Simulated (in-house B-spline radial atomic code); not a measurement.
# Mt⁹⁸⁺: ionisation energy by several methods

How far do functionals differ on the ionisation energy of Mt⁹⁸⁺? Each run solves Mt⁹⁸⁺ and then the next ion ([He] 2s2 2p6).

Program: in-house B-spline radial atomic code version 1. Level of theory: Dirac-Coulomb, several functionals; spherical all-electron atom at the radial basis limit. These are calculated values, not measurements, unless marked.

## (1) Starting point

| Quantity | Value |
| --- | --- |
| element | meitnerium (Z = 109) |
| charge | +98 |
| electrons | 11 |
| configuration | [Ne] 3s1 |
| nucleus | Fermi, rms radius 6.020 fm |

Outer shells as boxes (Hund's rule):

[Ne] 3s1
```
[Ne] core
3s [↑ ]
```

The boxes only draw the filling; these runs are spin-restricted and spherical.

## (2) exchange-only LDA

Settings of the run:

```ini
Z = 109
electrons = 11.0
configuration = [Ne] 3s1
hamiltonian = dirac
method = lda,
spin_polarised = False
nucleus = fermi
rms_radius = 6.019619753085271
mass_number = 277
atomic_mass = 277.153525
speed_of_light = 137.035999084
```

From the run's result record (rounded, not every field):

```text
{
  "status": "converged",
  "scf [iteration, energy, orbital gradient]": [
    [1, -28126.8437134, 18.4],
    [2, -28162.383671, 0.704],
    [3, -28162.4364519, 0.337],
    [4, -28162.4485087, 0.161],
    [5, -28162.4520688, 0.0071],
    [6, -28162.4520759, 1.64e-06],
    [7, -28162.4520759, 1.6e-08]
  ],
  "energy [hartree]": {"total": -28162.4520759, "kinetic": 42975.2228186, "nuclear": -72439.5338311, "coulomb": 1538.1309403, "xc": -236.272003671},
  "breit [hartree]": {"gaunt": 55.85228, "retardation": -4.432543, "frequency_dependence": -1.707035},
  "qed [hartree]": {"self_energy": 71.07094, "uehling": -24.38206, "wichmann_kroll": 1.513572},
  "recoil [hartree]": 0.03679074,
  "total_with_corrections [hartree]": -28064.5001351,
  "orbitals [hartree, bohr; first row names the columns]": [
    ["name", "occ", "eps", "<r>", "<r^2>", "<1/r>", "r_max", "density_at_nucleus", "small_component", "breit_shift", "self_energy", "hyperfine_A/g_I (MHz)"],
    ["1s1/2", 2.0, -6953.6495, 0.010341, 0.00015502, 173.59, 0.0056801, 8404600.0, 0.192, 32.361, 26.979, 1166000000.0],
    ["2s1/2", 2.0, -1709.1923, 0.041992, 0.0021639, 46.611, 0.036305, 1772400.0, 0.047929, 4.2368, 5.2317, 224490000.0],
    ["2p1/2", 2.0, -1681.4838, 0.032775, 0.0014031, 47.031, 0.02404, 344050.0, 0.048322, 7.2696, 1.3095, 86417000.0],
    ["2p3/2", 4.0, -1330.4643, 0.045207, 0.0024883, 28.248, 0.035318, "-", 0.037686, 3.4987, 0.65603, 2962000.0],
    ["3s1/2", 1.0, -692.57028, 0.10485, 0.012736, 17.775, 0.10034, 498650.0, 0.019081, 1.1097, 1.4062, 62191000.0]
  ],
  "sum_r [bohr^k]": {"-1": 665.2302, "1": 0.4558953, "2": 0.03013363},
  "density_at_nucleus [bohr^-3]": 21540760.0,
  "radius_at_0.001 [bohr]": 0.3215,
  "radius_enclosing [bohr]": {"0.5": 0.03469, "0.9": 0.08103, "0.99": 0.1522},
  "slater [hartree]": {
    "F0(2p1/2,2p1/2)": 28.348,
    "F0(2p1/2,2p3/2)": 23.037,
    "G2(2p1/2,2p3/2)": 8.5387,
    "F0(2p1/2,3s1/2)": 11.851,
    "G1(2p1/2,3s1/2)": 1.2114,
    "F0(2p3/2,2p3/2)": 20.149,
    "F2(2p3/2,2p3/2)": 9.5337,
    "F0(2p3/2,3s1/2)": 11.056,
    "G1(2p3/2,3s1/2)": 1.2201,
    "F0(3s1/2,3s1/2)": 8.5963
  },
  "ionisation_energy [hartree]": 696.343313,
  "ionisation_energy_with_corrections [hartree]": 694.390323
}
```

It took 0.45 s on 1 thread, shared host.

The run also solves the next ion with the same method; the record keeps the difference, ionisation_energy. radius_at_0.001 is where the density falls to 0.001 electrons per bohr³.

Radial density 4πr²n(r) and radial functions P(r) = rR(r):

```csv
r (bohr),4πr²n,2p3/2,3s1/2
0.000787,46.14,0.0256,0.9093
0.00109,65.05,0.0459,1.0620
0.00150,88.45,0.0806,1.2111
0.00208,116.6,0.1424,1.3441
0.00287,145.7,0.2465,1.4247
0.00396,170.5,0.4198,1.4084
0.00548,183.2,0.7028,1.2307
0.00757,177.7,1.1379,0.8247
0.0105,157.1,1.7761,0.1372
0.0145,140.6,2.6004,-0.7658
0.0200,149.2,3.5142,-1.6605
0.0276,174.7,4.2651,-2.0940
0.0381,169.6,4.4641,-1.5091
0.0527,109.5,3.8055,0.2869
0.0728,45.93,2.4487,2.4682
0.101,18.33,1.0538,3.4533
0.139,6.825,0.2722,2.5325
0.192,0.9561,0.0331,0.9706
0.266,0.02689,0.0014,0.1630
0.367,9.432e-05,0.0000,0.0096
```

On the record's full grid the radial density has clear maxima near r = 0.0055, 0.032 bohr.

X-ray form factor of the spherical density:

```csv
sinθ/λ (1/Å),f (electrons)
0,11.000
0.1,10.998
0.2,10.991
0.3,10.980
0.4,10.965
0.6,10.921
0.8,10.860
1,10.783
1.4,10.584
1.8,10.331
2.5,9.789
4,8.414
6,6.615
```

## (3) PBEsol

Settings: those of step 2 with these lines changed.

```diff
@@ -4,3 +4,3 @@
 hamiltonian = dirac
-method = lda,
+method = pbesol
 spin_polarised = False
```

Result record:

```text
{
  "status": "converged",
  "scf [iteration, energy, orbital gradient]": [
    [1, -28140.2530762, 18.4],
    [2, -28176.1057858, 0.693],
    [3, -28176.1582272, 0.331],
    [4, -28176.1702148, 0.158],
    [5, -28176.1737577, 0.00695],
    [6, -28176.1737647, 2.05e-06],
    [7, -28176.1737647, 9.67e-08]
  ],
  "energy [hartree]": {"total": -28176.1737647, "kinetic": 43009.1543628, "nuclear": -72473.7780904, "coulomb": 1538.52706605, "xc": -250.0771032},
  "breit [hartree]": {"gaunt": 55.88558, "retardation": -4.433647, "frequency_dependence": -1.707812},
  "qed [hartree]": {"self_energy": 71.15792, "uehling": -24.42104, "wichmann_kroll": 1.5153},
  "recoil [hartree]": 0.03680928,
  "total_with_corrections [hartree]": -28078.1406574,
  "orbitals [hartree, bohr; first row names the columns]": [
    ["name", "occ", "eps", "<r>"],
    ["1s1/2", 2.0, -6956.5754, 0.010337],
    ["2s1/2", 2.0, -1710.0206, 0.041975],
    ["2p1/2", 2.0, -1681.9996, 0.032768],
    ["2p3/2", 4.0, -1330.7953, 0.045199],
    ["3s1/2", 1.0, -692.75627, 0.10485]
  ],
  "sum_r [bohr^k]": {"-1": 665.5464, "1": 0.4558032, "2": 0.03012389},
  "ionisation_energy [hartree]": 696.634723,
  "ionisation_energy_with_corrections [hartree]": 694.680296
}
```

Wall time 0.18 s (1 thread, shared host).

## (4) BP86

Settings: those of step 3 with these lines changed.

```diff
@@ -4,3 +4,3 @@
 hamiltonian = dirac
-method = pbesol
+method = b88,p86
 spin_polarised = False
```

Result record:

```text
{
  "status": "converged",
  "scf [iteration, energy, orbital gradient]": [
    [1, -28150.7913238, 18.4],
    [2, -28186.9829146, 0.695],
    [3, -28187.0360055, 0.332],
    [4, -28187.04814, 0.159],
    [5, -28187.0517257, 0.00699],
    [6, -28187.0517327, 3.43e-06],
    [7, -28187.0517327, 2.33e-07]
  ],
  "energy [hartree]": {"total": -28187.0517327, "kinetic": 43035.0613272, "nuclear": -72499.9801636, "coulomb": 1538.89654125, "xc": -261.029437592},
  "breit [hartree]": {"gaunt": 55.91627, "retardation": -4.435467, "frequency_dependence": -1.708747},
  "qed [hartree]": {"self_energy": 71.21541, "uehling": -24.44643, "wichmann_kroll": 1.516493},
  "recoil [hartree]": 0.03681959,
  "total_with_corrections [hartree]": -28088.9573928,
  "orbitals [hartree, bohr; first row names the columns]": [
    ["name", "occ", "eps", "<r>"],
    ["1s1/2", 2.0, -6959.2227, 0.010334],
    ["2s1/2", 2.0, -1710.6374, 0.041964],
    ["2p1/2", 2.0, -1682.564, 0.032759],
    ["2p3/2", 4.0, -1331.0948, 0.045193],
    ["3s1/2", 1.0, -693.02022, 0.10482]
  ],
  "sum_r [bohr^k]": {"-1": 665.788, "1": 0.4557054, "2": 0.03011079},
  "ionisation_energy [hartree]": 696.862927,
  "ionisation_energy_with_corrections [hartree]": 694.906984
}
```

Wall time 0.17 s (1 thread, shared host).

## (5) The ladder

| method | rung | total energy (hartree) | ΔSCF (eV) | with Breit, QED, recoil (eV) | −ε highest (eV) | corrected ΔSCF less tabulated (eV) |
| --- | --- | --- | --- | --- | --- | --- |
| exchange-only LDA | LDA | -28162.4521 | 18948.5 | 18895.3 | 18845.8 (3s1/2) | -4.7 |
| PBEsol | GGA | -28176.1738 | 18956.4 | 18903.2 | 18850.9 (3s1/2) | +3.2 |
| BP86 | GGA | -28187.0517 | 18962.6 | 18909.4 | 18858.0 (3s1/2) | +9.4 |

Tables give 18900 ± 500 eV (tabulated theoretical; NIST Atomic Spectra Database) for the ionisation energy. PBEsol misses by +3.2 eV, the least, and BP86 by +9.4 eV (0.050 %), the most. The table's own uncertainty is as large as these misses, so the order means little. Open shells are averaged (over orientations, and over spins where the run is restricted), while tables refer to the lowest levels.

Members of this set that are not shown: 1 used exact exchange with fractional occupations of an open shell, which is unsound here.

What each method cost (CPU seconds, one thread, shared host; runs marked * also made radial tables):

| method | CPU time | miss (eV) |
| --- | --- | --- |
| BP86 | 0.17 s | +9.4 |
| PBEsol | 0.18 s | +3.2 |
| exchange-only LDA* | 0.44 s | -4.7 |
